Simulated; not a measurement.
# Cu3Sn: how settings move the results

Aim, for Cu3Sn: make a base run at the listed cell, then relax the cell with several choices of functional.

Computed with an electronic-structure code (DFT PBE, scalar-relativistic, plane waves, PAW for the base; runs at other levels say so in their headings and inputs, unless a step's input says otherwise).

4 further runs of the same task are left out: 4 that didn't finish.

## (1) Starting point

It takes space group Pmmn (No. 59, orthorhombic). Conventional cell: a = 4.320 Å, b = 5.490 Å, c = 4.740 Å, α = 90.00°, β = 90.00°, γ = 90.00°. Cu (site symmetry mm2) is surrounded by 8 Cu at 2.68 to 2.74 Å and 4 Sn at 2.68 to 2.75 Å. Cu (site symmetry m) is surrounded by 8 Cu at 2.68 to 2.75 Å and 4 Sn at 2.68 to 2.74 Å. Around Sn (site symmetry mm2) lie 12 Cu at 2.68 to 2.75 Å.

Structure file:

```
Cu Sn
1.0
     4.32000    0.00000    0.00000
     0.00000    5.49000    0.00000
     0.00000    0.00000    4.74000
Cu Sn
6 2
Direct
  0.50000 0.00000 0.33300
  0.00000 0.50000 0.66700
  0.00000 0.25000 0.16700
  0.00000 0.75000 0.16700
  0.50000 0.75000 0.83300
  0.50000 0.25000 0.83300
  0.00000 0.00000 0.66700
  0.50000 0.50000 0.33300
```

Source of the structure: the Crystallography Open Database. It is taken as it stands there.

## (2) A first look at the start

File input.yaml:

```yaml
crystal:
  lattice:
    - [4.32, 0.0, 0.0]
    - [0.0, 5.49, 0.0]
    - [0.0, 0.0, 4.74]
  atoms:
    - { symbol: Cu, position: [0.5, 0.0, 0.333] }
    - { symbol: Cu, position: [0.0, 0.5, 0.667] }
    - { symbol: Cu, position: [0.0, 0.25, 0.167] }
    - { symbol: Cu, position: [0.0, 0.75, 0.167] }
    - { symbol: Cu, position: [0.5, 0.75, 0.833] }
    - { symbol: Cu, position: [0.5, 0.25, 0.833] }
    - { symbol: Sn, position: [0.0, 0.0, 0.667] }
    - { symbol: Sn, position: [0.5, 0.5, 0.333] }
basis:
  ecutwfc: 420
kpoints:
  mp_grid: { grid: [4, 4, 4] }
hamiltonian:
  xc: pbe
scf:
  occupations: { method: gaussian, width: 0.1 }
output:
  forces: true
  stress: true
  eigenvalues: true
```

Command:

```bash
$ dft run input.yaml --threads 2 --pin off --max-ram 5120MiB --backend cpu --events-out ev --progress --plain --runs-dir out
```

What it wrote, cut to the lines that bear on the results:

```text
Warning: RAYON_NUM_THREADS=2 ignored (pool sized by the plan → 2); use --threads N
[...]
Pseudopotentials: kind: paw
Pseudopotential: Cu, paw, valence charge 19, recommended cutoff 420 eV (normal), Cu.paw
Pseudopotential: Sn, paw, valence charge 14, recommended cutoff 420 eV (normal), Sn.paw
Functional definition: PBE
[...]
Crystal: 8 atoms, lattice volume = 112.418 Å³
Basis set: ecut = 420 eV, 2199 PW (Γ), exchange–correlation on 60×80×64 points (8 copies of the dense FFT grid, shifted against one another)
Bands: 86, of which v1, the nominal top of the filled ones, is band 71 counted from 1 (70 counted from 0)
Symmetry: 8 space group operations
Space group: Pmmn (ITA 59), of the structure as read, at distance tolerance 4.8e-5 Å
[...]
Entropy (-TS):   -0.003834 eV (-0.479 meV/atom)
Fermi energy:    16.347843 eV
[...]
--- Forces (eV/Å), atoms counted from 1 ---
  atom   1  Cu     0.00000000     0.00000000    -0.55220020
  atom   2  Cu     0.00000000     0.00000000     0.55220020
  atom   3  Cu     0.00000000    -0.09240090    -0.32650768
  atom   4  Cu     0.00000000     0.09240090    -0.32650768
  atom   5  Cu     0.00000000    -0.09240090     0.32650768
  atom   6  Cu     0.00000000     0.09240090     0.32650768
  atom   7  Sn     0.00000000     0.00000000     0.21956423
  atom   8  Sn     0.00000000     0.00000000    -0.21956423
[...]
--- Stress (GPa, compression-positive) ---
        3.457307       0.000000       0.000000
        0.000000       5.778386       0.000000
        0.000000       0.000000       3.598564
  P = ⅓ Tr σ = 4.2781 GPa (42.781 kbar)
--- Band table (eV; the first three rows and the last of 27) ---
[...]
```

It took 15 s on 2 threads of Arm Neoverse N1, shared host; peak memory 0.54 GiB.

Read-out: pressure 4.3 GPa, largest force 0.55 eV/Å, gap on this mesh none (metal). The gap decides the next run's mesh: 8×8×8 points.

## (3) Base run on a denser mesh

input.yaml, as its differences from that of step 2:

```diff
@@ -17,3 +17,3 @@
 kpoints:
-  mp_grid: { grid: [4, 4, 4] }
+  mp_grid: { grid: [8, 8, 8] }
 hamiltonian:
@@ -26 +26,2 @@
   eigenvalues: true
+  populations: true
```

Command:

```bash
$ dft run input.yaml --threads 2 --pin off --max-ram 5120MiB --backend cpu --events-out ev --progress --plain --runs-dir out
```

What it wrote, cut to the lines that bear on the results:

```text
Warning: RAYON_NUM_THREADS=2 ignored (pool sized by the plan → 2); use --threads N
[...]
[... 4 set-up lines as earlier in the session ...]
[...]
Crystal: 8 atoms, lattice volume = 112.418 Å³
[...]
        5.373411       0.000000       0.000000
        0.000000       4.368511       0.000000
        0.000000       0.000000       3.908619
  P = ⅓ Tr σ = 4.5502 GPa (45.502 kbar)
--- Band table (eV; the first three rows and the last of 125) ---
[...]
--- Löwdin populations: 8 sites ---
  site symbol       q [e]
     0     Cu     18.5613
     1     Cu     18.5613
     2     Cu     18.5321
     3     Cu     18.5321
     4     Cu     18.5321
     5     Cu     18.5321
     6     Sn     14.9016
     7     Sn     14.9016
  spilling = 0.006662 (of n_electrons = 142.000000)
```

It took 1.7 min on 2 threads of Arm Neoverse N1, shared host; peak memory 1 GiB.

Site by site:

```csv
atom,Löwdin electrons
Cu1,18.56
Cu2,18.56
Cu3,18.53
Cu4,18.53
Cu5,18.53
Cu6,18.53
Sn7,14.90
Sn8,14.90
```

The Löwdin counts miss 0.95 of the 142 electrons, which the atomic orbitals do not span, so they are no charges.

Read-out: -6474.9017 eV/atom at zero smearing, pressure 4.55 GPa, largest force 0.536 eV/Å and no gap on the mesh.

(Continued in part 2 of 4.)
